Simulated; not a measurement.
# Molecular dynamics of Na₃BP₂

Input file:

```yaml
crystal:
  lattice:
    - [7.134594, 0.0, 0.0]
    - [0.0, 9.464478, 0.0]
    - [-3.352504, 0.0, 8.719922]
  atoms:
    - { symbol: Na, position: [0.73614, 0.78671, 0.31759] }
    - { symbol: Na, position: [0.26386, 0.28671, 0.18241] }
    - { symbol: Na, position: [0.26386, 0.21329, 0.68241] }
    - { symbol: Na, position: [0.73614, 0.71329, 0.81759] }
    - { symbol: Na, position: [0.77839, 0.02737, 0.61147] }
    - { symbol: Na, position: [0.22161, 0.52737, 0.88853] }
    - { symbol: Na, position: [0.22161, 0.97263, 0.38853] }
    - { symbol: Na, position: [0.77839, 0.47263, 0.11147] }
    - { symbol: Na, position: [0.75637, 0.43062, 0.52174] }
    - { symbol: Na, position: [0.24363, 0.93062, 0.97826] }
    - { symbol: Na, position: [0.24363, 0.56938, 0.47826] }
    - { symbol: Na, position: [0.75637, 0.06938, 0.02174] }
    - { symbol: B, position: [0.2244, 0.6712, 0.18216] }
    - { symbol: B, position: [0.7756, 0.1712, 0.31784] }
    - { symbol: B, position: [0.7756, 0.3288, 0.81784] }
    - { symbol: B, position: [0.2244, 0.8288, 0.68216] }
    - { symbol: P, position: [0.44612, 0.56208, 0.23144] }
    - { symbol: P, position: [0.55388, 0.06208, 0.26856] }
    - { symbol: P, position: [0.55388, 0.43792, 0.76856] }
    - { symbol: P, position: [0.44612, 0.93792, 0.73144] }
    - { symbol: P, position: [0.99804, 0.77498, 0.13551] }
    - { symbol: P, position: [0.00196, 0.27498, 0.36449] }
    - { symbol: P, position: [0.00196, 0.22502, 0.86449] }
    - { symbol: P, position: [0.99804, 0.72502, 0.63551] }
basis:
  ecutwfc: 420.0
kpoints:
  mp_grid: { grid: [2, 1, 1] }
hamiltonian:
  xc: pbe
scf:
  occupations: { method: fermi_dirac, width: 0.05 }
  lower_state_search: "off"
md:
  timestep: 1
  n_steps: 80
  ensemble: npt_langevin
  temperature: 900.0
  initial_velocities: maxwell_boltzmann
  seed: 574149
  friction: 0.05
  pressure: 20.0
  fix_cell: [shape]
```

Run as:

```bash
$ dft run input.yaml --threads 1 --pin off --max-ram 3072MiB --backend cpu --events-out ev --progress --plain --runs-dir out
```

It starts from an unrelaxed structure (largest force component 0.51 eV/Å).

Output, in part (step lines):

```
md step     0: t =     0.00 fs  T =   862.5 K  F+E_penalty+E_count = -24513.79629260 eV  E_kin = 2.675682 eV  conserved = -24438.11344473 eV  P_inst = -0.9895 GPa  V = 588.8145 Å³  selection 1  (8 SCF iters)
md step     1: t =     1.00 fs  T =   942.6 K  F+E_penalty+E_count = -24513.78429778 eV  E_kin = 2.924158 eV  conserved = -24438.11361436 eV  P_inst = -0.9287 GPa  V = 588.5266 Å³  selection 1  (8 SCF iters)
md step     2: t =     2.00 fs  T =   984.0 K  F+E_penalty+E_count = -24513.75688578 eV  E_kin = 3.052596 eV  conserved = -24438.11298214 eV  P_inst = -0.8262 GPa  V = 587.5072 Å³  selection 1  (8 SCF iters)
md step     3: t =     3.00 fs  T =   946.7 K  F+E_penalty+E_count = -24513.71635455 eV  E_kin = 2.936738 eV  conserved = -24438.11265698 eV  P_inst = -0.7324 GPa  V = 585.8246 Å³  selection 1  (8 SCF iters)
md step     4: t =     4.00 fs  T =   993.1 K  F+E_penalty+E_count = -24513.66772149 eV  E_kin = 3.080832 eV  conserved = -24438.11269190 eV  P_inst = -0.5426 GPa  V = 583.5705 Å³  selection 1  (8 SCF iters)
md step     5: t =     5.00 fs  T =  1076.9 K  F+E_penalty+E_count = -24513.62190071 eV  E_kin = 3.340750 eV  conserved = -24438.11255885 eV  P_inst = -0.2693 GPa  V = 580.6781 Å³  selection 1  (6 SCF iters)
md step     6: t =     6.00 fs  T =  1123.0 K  F+E_penalty+E_count = -24513.58535758 eV  E_kin = 3.483707 eV  conserved = -24438.11267063 eV  P_inst = 0.0315 GPa  V = 577.2790 Å³  selection 1  (6 SCF iters)
md step     7: t =     7.00 fs  T =  1087.1 K  F+E_penalty+E_count = -24513.55600514 eV  E_kin = 3.372404 eV  conserved = -24438.11263058 eV  P_inst = 0.3154 GPa  V = 573.5420 Å³  selection 1  (6 SCF iters)
[... lines left out ...]
```

The steps, from the saved trajectory:

| time (fs) | T (K) | potential energy less start (eV) | conserved less start (meV/atom) | P (GPa) | volume (Å³) |
| --- | --- | --- | --- | --- | --- |
| 0.0 | 862 | 0.000 | 0.00 | -1.0 | 588.8 |
| 2.0 | 984 | 0.039 | 0.02 | -0.8 | 587.5 |
| 4.0 | 993 | 0.129 | 0.03 | -0.5 | 583.6 |
| 6.0 | 1123 | 0.211 | 0.03 | 0.0 | 577.3 |
| 8.0 | 1120 | 0.263 | 0.01 | 0.7 | 569.5 |
| 10.0 | 1131 | 0.316 | -0.01 | 1.4 | 560.3 |
| 12.0 | 1125 | 0.432 | -0.08 | 2.2 | 550.1 |
| 14.0 | 1084 | 0.660 | -0.17 | 3.2 | 538.3 |
| 16.0 | 994 | 1.066 | -0.25 | 4.4 | 525.3 |
| 18.0 | 781 | 1.678 | -0.09 | 5.8 | 511.8 |
| 20.0 | 784 | 2.326 | -0.05 | 7.3 | 498.5 |
| 22.0 | 855 | 2.893 | -0.04 | 8.7 | 485.4 |
| 24.0 | 973 | 3.331 | -0.12 | 10.0 | 473.1 |
| 26.0 | 968 | 3.825 | -0.15 | 11.2 | 461.3 |
| 28.0 | 992 | 4.423 | -0.07 | 12.5 | 449.9 |
| 30.0 | 938 | 5.064 | -0.03 | 13.8 | 439.3 |
| 32.0 | 1144 | 5.733 | -0.08 | 15.3 | 429.4 |
| 34.0 | 1049 | 6.426 | 0.02 | 16.5 | 420.4 |
| 36.0 | 1233 | 7.086 | -0.06 | 17.9 | 412.0 |
| 38.0 | 1349 | 7.797 | -0.07 | 19.2 | 404.3 |
| 40.0 | 1391 | 8.613 | -0.05 | 20.6 | 397.0 |
| 42.0 | 1323 | 9.464 | 0.03 | 21.9 | 390.6 |
| 44.0 | 1290 | 10.287 | 0.07 | 23.0 | 385.2 |
| 46.0 | 995 | 11.022 | 0.12 | 23.6 | 380.8 |
| 48.0 | 956 | 11.743 | 0.10 | 24.5 | 376.6 |
| 50.0 | 999 | 12.410 | 0.05 | 25.4 | 372.8 |
| 52.0 | 930 | 13.015 | -0.02 | 26.0 | 369.7 |
| 54.0 | 928 | 13.610 | 0.03 | 26.6 | 367.4 |
| 56.0 | 1052 | 14.085 | 0.10 | 27.1 | 365.9 |
| 58.0 | 1018 | 14.267 | 0.13 | 26.9 | 365.4 |
| 60.0 | 1084 | 14.225 | 0.08 | 26.5 | 365.8 |
| 62.0 | 1239 | 13.995 | 0.08 | 26.1 | 366.7 |
| 64.0 | 1137 | 13.756 | 0.04 | 25.4 | 367.4 |
| 66.0 | 1122 | 13.544 | 0.08 | 24.9 | 368.2 |
| 68.0 | 1286 | 13.237 | 0.01 | 24.8 | 369.0 |
| 70.0 | 1397 | 12.882 | -0.05 | 24.7 | 369.9 |
| 72.0 | 1296 | 12.568 | -0.02 | 24.5 | 371.2 |
| 74.0 | 1089 | 12.385 | 0.06 | 24.5 | 372.0 |
| 76.0 | 1088 | 12.215 | 0.11 | 24.7 | 372.7 |
| 78.0 | 1038 | 11.904 | 0.11 | 24.6 | 373.9 |
| 80.0 | 950 | 11.586 | 0.11 | 24.3 | 375.4 |

All steps were run. The conserved energy stayed within 0.25 meV per atom of its start (net change 0.11 meV per atom), so the integration is sound. The mean temperature of the second half is 25 % above the set value. A run of 0.08 ps of so small a system gives no equilibrium averages. Limits of this set-up: coarse k mesh. The cell's volume went from 589 to 375 Å³.

Mean squared displacements from the first frame to the last, about the centre of mass, the cell's change included: Na 0.56 Å², B 0.28 Å², P 0.56 Å².

Last frame:

```xyz
24
Lattice="6.1407 0.0000 0.0000 0.0000 8.1461 0.0000 -2.8855 0.0000 7.5052" Properties=species:S:1:pos:R:3
Na 3.540 6.239 2.320
Na 1.088 2.339 1.275
Na -0.048 1.829 5.217
Na 2.150 5.927 6.358
Na 2.889 0.254 4.485
Na -1.034 4.407 6.578
Na 0.319 8.003 3.072
Na 4.812 3.922 1.048
Na 2.997 3.705 3.804
Na -1.213 7.485 7.302
Na 0.579 5.198 3.556
Na 4.746 0.683 0.355
B 0.900 5.492 1.167
B 3.979 1.668 2.308
B 2.416 2.674 6.051
B -0.764 6.924 5.042
P 2.419 4.469 1.304
P 2.743 0.487 1.927
P 1.112 3.734 5.776
P 0.676 7.603 5.631
P 5.775 6.642 1.052
P -0.815 2.642 3.031
P -2.271 1.774 6.468
P 3.915 6.155 4.806
```

Time of the run: 8 min on 1 thread of Arm Neoverse V1, on a shared host, peak memory 0.84 GiB.
